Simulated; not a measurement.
# InSe2: a line through a two-coordinate scan, part 2 of 2

How does the energy of InSe2 (P4/nmm, No. 129; 6 atoms in the cell) vary with c/a of the conventional cell, at volume per atom = 20.59 Å³?

DFT PBE, scalar-relativistic, plane waves, PAW.

### Step 10. Grid point (20.59 Å³, 2.693)

input.yaml reads:

```yaml
crystal:
  lattice:
    - [3.5797315477, 0.0, 0.0]
    - [0.0, 3.5797315477, 0.0]
    - [0.0, 0.0, 9.6387851653]
  atoms:
    - { symbol: In, position: [0.0, 0.5, 0.7035891433] }
    - { symbol: In, position: [0.5, 0.0, 0.2964108567] }
    - { symbol: Se, position: [0.0, 0.5, 0.3657763741] }
    - { symbol: Se, position: [0.5, 0.0, 0.6342236259] }
    - { symbol: Se, position: [0.0, 0.0, 0.0] }
    - { symbol: Se, position: [0.5, 0.5, 0.0] }
basis:
  ecutwfc: 420
kpoints:
  mp_grid: { grid: [12, 12, 6] }
hamiltonian:
  xc: pbe
  pseudopotentials: { kind: paw, paw: { folder: soft_1 } }
scf:
  occupations: { method: gaussian, width: 0.15 }
output:
  forces: true
  stress: true
  eigenvalues: true
```

The run is started by

```
dft run input.yaml --threads 4 --pin off --max-ram 8192MiB --backend cpu --events-out ev --progress --plain --runs-dir out
```

The log of the run, shortened:

```text
Warning: RAYON_NUM_THREADS=4 ignored (pool sized by the plan → 4); use --threads N
[...]
Pseudopotentials: kind: paw
Pseudopotential: In, paw, valence charge 13, recommended cutoff 420 eV (normal), <dir>
Pseudopotential: Se, paw, valence charge 16, recommended cutoff 420 eV (normal), <dir>
Functional definition: PBE
[...]
Crystal: 6 atoms, lattice volume = 123.516 Å³
Basis set: ecut = 420 eV, 2373 PW (Γ), exchange–correlation on 48×48×144 points (8 copies of the dense FFT grid, shifted against one another)
Bands: 54, of which v1, the nominal top of the filled ones, is band 45 counted from 1 (44 counted from 0)
Symmetry: 16 space group operations
Space group: P4/nmm (ITA 129), of the structure as read, at distance tolerance 5.0e-5 Å
k-points: 112 of 864
[...]
SCF iter   1: F=—  HF=-33076.383100 eV  |F-HF|=—  |Δ(HF+E_count)|=         —  Δρ=6.09e-2  dr2=3.99e1  ethr=3.10e-3  ⟨swp⟩=6.2  Hψ=23659  notcnv=0  defer=16
[...]
SCF iter  12: F=-33071.845022 eV  HF=-33071.845022 eV  |F-HF|=6.84e-9  |Δ(HF+E_count)|=   1.35e-8  Δρ=2.65e-6  dr2=8.44e-9  ethr=1.11e-10  ⟨swp⟩=10.4  Hψ=28879  notcnv=0
[...]
SCF converged after 12 iterations
Free energy (F): -33071.845022 eV
[...]
E sigma→0 (E₀):  -33071.838622 eV
Entropy (-TS):   -0.012802 eV (-2.134 meV/atom)
Fermi energy:    11.985162 eV
[...]
--- Forces (eV/Å), atoms counted from 1 ---
  atom   1  In     0.00000000     0.00000000     0.95465586
  atom   2  In     0.00000000     0.00000000    -0.95465586
  atom   3  Se    -0.00000000     0.00000000     0.44836345
  atom   4  Se    -0.00000000     0.00000000    -0.44836345
  atom   5  Se     0.00000000     0.00000000    -0.00000000
  atom   6  Se    -0.00000000     0.00000000     0.00000000
[...]
--- Stress (GPa, compression-positive) ---
       26.357313       0.000000       0.000000
        0.000000      26.357313       0.000000
        0.000000       0.000000       4.466834
  P = ⅓ Tr σ = 19.0605 GPa (190.605 kbar)
--- Band table (eV; the first three rows and the last of 112) ---
[...]
```

Wall time 6.4 s (4 threads of Intel Xeon 6975P-C (Granite Rapids), shared host); peak memory 0.87 GiB.

That is 253 meV/atom from the zero.

### Step 11. Point (20.59 Å³, 2.792)

Changes to input.yaml since step 10:

```diff
@@ -2,5 +2,5 @@
   lattice:
-    - [3.5797315477, 0.0, 0.0]
-    - [0.0, 3.5797315477, 0.0]
-    - [0.0, 0.0, 9.6387851653]
+    - [3.53656678, 0.0, 0.0]
+    - [0.0, 3.53656678, 0.0]
+    - [0.0, 0.0, 9.8755090766]
   atoms:
```

The run is started by

```
dft run input.yaml --threads 4 --pin off --max-ram 8192MiB --backend cpu --events-out ev --progress --plain --runs-dir out
```

The log of the run, shortened:

```text
[...]
SCF converged after 12 iterations
Free energy (F): -33071.381326 eV
[...]
E sigma→0 (E₀):  -33071.374642 eV
Entropy (-TS):   -0.013368 eV (-2.228 meV/atom)
Fermi energy:    12.156918 eV
[...]
--- Forces (eV/Å), atoms counted from 1 ---
  atom   1  In     0.00000000     0.00000000     1.18710898
  atom   2  In     0.00000000     0.00000000    -1.18710898
  atom   3  Se    -0.00000000     0.00000000     0.59733980
  atom   4  Se    -0.00000000     0.00000000    -0.59733980
  atom   5  Se    -0.00000000     0.00000000     0.00000000
  atom   6  Se    -0.00000000     0.00000000     0.00000000
[...]
--- Stress (GPa, compression-positive) ---
       30.939309       0.000000       0.000000
        0.000000      30.939309       0.000000
        0.000000       0.000000       3.270924
  P = ⅓ Tr σ = 21.7165 GPa (217.165 kbar)
--- Band table (eV; the first three rows and the last of 112) ---
[...]
```

It took 6.6 s on 4 threads of Intel Xeon 6975P-C (Granite Rapids), shared host; peak memory 0.87 GiB.

Energy on the map's scale: 330 meV/atom.

### Step 12. The run at (20.59 Å³, 2.896)

Changes to input.yaml since step 11:

```diff
@@ -2,5 +2,5 @@
   lattice:
-    - [3.53656678, 0.0, 0.0]
-    - [0.0, 3.53656678, 0.0]
-    - [0.0, 0.0, 9.8755090766]
+    - [3.4939221122, 0.0, 0.0]
+    - [0.0, 3.4939221122, 0.0]
+    - [0.0, 0.0, 10.1180490448]
   atoms:
```

The run is started by

```
dft run input.yaml --threads 4 --pin off --max-ram 8192MiB --backend cpu --events-out ev --progress --plain --runs-dir out
```

The log of the run, shortened:

```text
Warning: RAYON_NUM_THREADS=4 ignored (pool sized by the plan → 4); use --threads N
[...]
Pseudopotentials: kind: paw
Pseudopotential: In, paw, valence charge 13, recommended cutoff 420 eV (normal), <dir>
Pseudopotential: Se, paw, valence charge 16, recommended cutoff 420 eV (normal), <dir>
Functional definition: PBE
[...]
Crystal: 6 atoms, lattice volume = 123.516 Å³
Basis set: ecut = 420 eV, 2381 PW (Γ), exchange–correlation on 48×48×144 points (8 copies of the dense FFT grid, shifted against one another)
Bands: 54, of which v1, the nominal top of the filled ones, is band 45 counted from 1 (44 counted from 0)
Symmetry: 16 space group operations
Space group: P4/nmm (ITA 129), of the structure as read, at distance tolerance 5.0e-5 Å
k-points: 112 of 864
[...]
SCF iter   1: F=—  HF=-33076.294139 eV  |F-HF|=—  |Δ(HF+E_count)|=         —  Δρ=6.43e-2  dr2=5.04e1  ethr=3.10e-3  ⟨swp⟩=6.2  Hψ=23803  notcnv=0  defer=14
[...]
SCF iter  12: F=-33070.812463 eV  HF=-33070.812463 eV  |F-HF|=5.44e-9  |Δ(HF+E_count)|=   5.24e-8  Δρ=2.98e-6  dr2=1.50e-8  ethr=1.11e-10  ⟨swp⟩=10.7  Hψ=28339  notcnv=0
[...]
SCF converged after 12 iterations
Free energy (F): -33070.812463 eV
[...]
E sigma→0 (E₀):  -33070.802056 eV
Entropy (-TS):   -0.020812 eV (-3.469 meV/atom)
Fermi energy:    12.263152 eV
[...]
--- Forces (eV/Å), atoms counted from 1 ---
  atom   1  In     0.00000000     0.00000000     1.41194805
  atom   2  In     0.00000000     0.00000000    -1.41194805
  atom   3  Se    -0.00000000     0.00000000     0.80804659
  atom   4  Se    -0.00000000     0.00000000    -0.80804659
  atom   5  Se    -0.00000000     0.00000000     0.00000000
  atom   6  Se    -0.00000000     0.00000000     0.00000000
[...]
--- Stress (GPa, compression-positive) ---
       35.621813       0.000000       0.000000
        0.000000      35.621813       0.000000
        0.000000       0.000000       2.593001
  P = ⅓ Tr σ = 24.6122 GPa (246.122 kbar)
--- Band table (eV; the first three rows and the last of 112) ---
[...]
```

It took 6.5 s on 4 threads of Intel Xeon 6975P-C (Granite Rapids), shared host; peak memory 0.86 GiB.

On the map this point reads 425 meV/atom.

### Step 13. Grid point (20.59 Å³, 3.003)

Changes to input.yaml since step 12:

```diff
@@ -2,5 +2,5 @@
   lattice:
-    - [3.4939221122, 0.0, 0.0]
-    - [0.0, 3.4939221122, 0.0]
-    - [0.0, 0.0, 10.1180490448]
+    - [3.4517672263, 0.0, 0.0]
+    - [0.0, 3.4517672263, 0.0]
+    - [0.0, 0.0, 10.3666925108]
   atoms:
```

The run is started by

```
dft run input.yaml --threads 4 --pin off --max-ram 8192MiB --backend cpu --events-out ev --progress --plain --runs-dir out
```

The log of the run, shortened:

```text
[...]
SCF converged after 12 iterations
Free energy (F): -33070.150770 eV
[...]
E sigma→0 (E₀):  -33070.134907 eV
Entropy (-TS):   -0.031727 eV (-5.288 meV/atom)
Fermi energy:    12.305430 eV
[...]
--- Forces (eV/Å), atoms counted from 1 ---
  atom   1  In     0.00000000     0.00000000     1.63431741
  atom   2  In     0.00000000     0.00000000    -1.63431741
  atom   3  Se     0.00000000     0.00000000     1.10130617
  atom   4  Se     0.00000000     0.00000000    -1.10130617
  atom   5  Se     0.00000000     0.00000000     0.00000000
  atom   6  Se     0.00000000     0.00000000     0.00000000
[...]
--- Stress (GPa, compression-positive) ---
       40.160023       0.000000       0.000000
        0.000000      40.160023       0.000000
        0.000000       0.000000       2.599726
  P = ⅓ Tr σ = 27.6399 GPa (276.399 kbar)
--- Band table (eV; the first three rows and the last of 112) ---
[...]
```

It took 6.6 s on 4 threads of Intel Xeon 6975P-C (Granite Rapids), shared host; peak memory 0.88 GiB.

On the map this point reads 536 meV/atom.

### Step 14. What came out

This closing draws on all 2 parts.

| c/a of the conventional cell | step | energy (meV/atom) | slope (meV/atom per unit) | pressure (GPa) | largest force on an atom (eV/Å) |
| --- | --- | --- | --- | --- | --- |
| 2.087 | 3 | 154 | −351 | 9.9 | 0.20 |
| 2.164 | 4 | 131 | −239 | 10.1 | 0.15 |
| 2.245 | – | 117 | −111 | 10.7 | 0.05 |
| 2.328 | 5 | 114 | 43 | 11.7 | 0.12 |
| 2.414 | 6 | 125 | 210 | 13.0 | 0.32 |
| 2.504 | 7 | 151 | 375 | 14.7 | 0.52 |
| 2.596 | 8 | 194 | 536 | 16.7 | 0.73 |
| 2.693 | 10 | 253 | 696 | 19.1 | 0.95 |
| 2.792 | 11 | 330 | 849 | 21.7 | 1.19 |
| 2.896 | 12 | 425 | 977 | 24.6 | 1.41 |
| 3.003 | 13 | 536 | 1071 | 27.6 | 1.63 |

Energies count from the relaxed crystal. Rows without a step come from runs not printed here or follow by symmetry. Slopes come from the forces (and the stress, where the cell changes), not from differences of energies.

```
                                                                                       run                                                                                            outcome
step 9, run with mp_grid.grid [8, 8, 4], xc r2scan, dr2_threshold 1.0e-05 (against step 8)  converged; the pressure goes from 16.7 to 15.2 GPa; the largest force goes from 0.73 to 0.64 eV/Å
```

**Reading.** Along the line the energy is lowest at 2.328, 114 meV/atom from the zero. Energies and slopes round the minimum, fitted together, put the minimum at 2.3056, with a curvature of about 1900 meV/atom per (unit)². The highest point computed, at 3.003, lies 421 meV/atom above the lowest. This is one cut through a surface in two coordinates; the map's lowest point lies off it. A rigid map gives upper bounds: relaxing the other coordinates can only lower a point. The final runs have no spin polarisation, so no magnetic state was tried and one may lie lower.
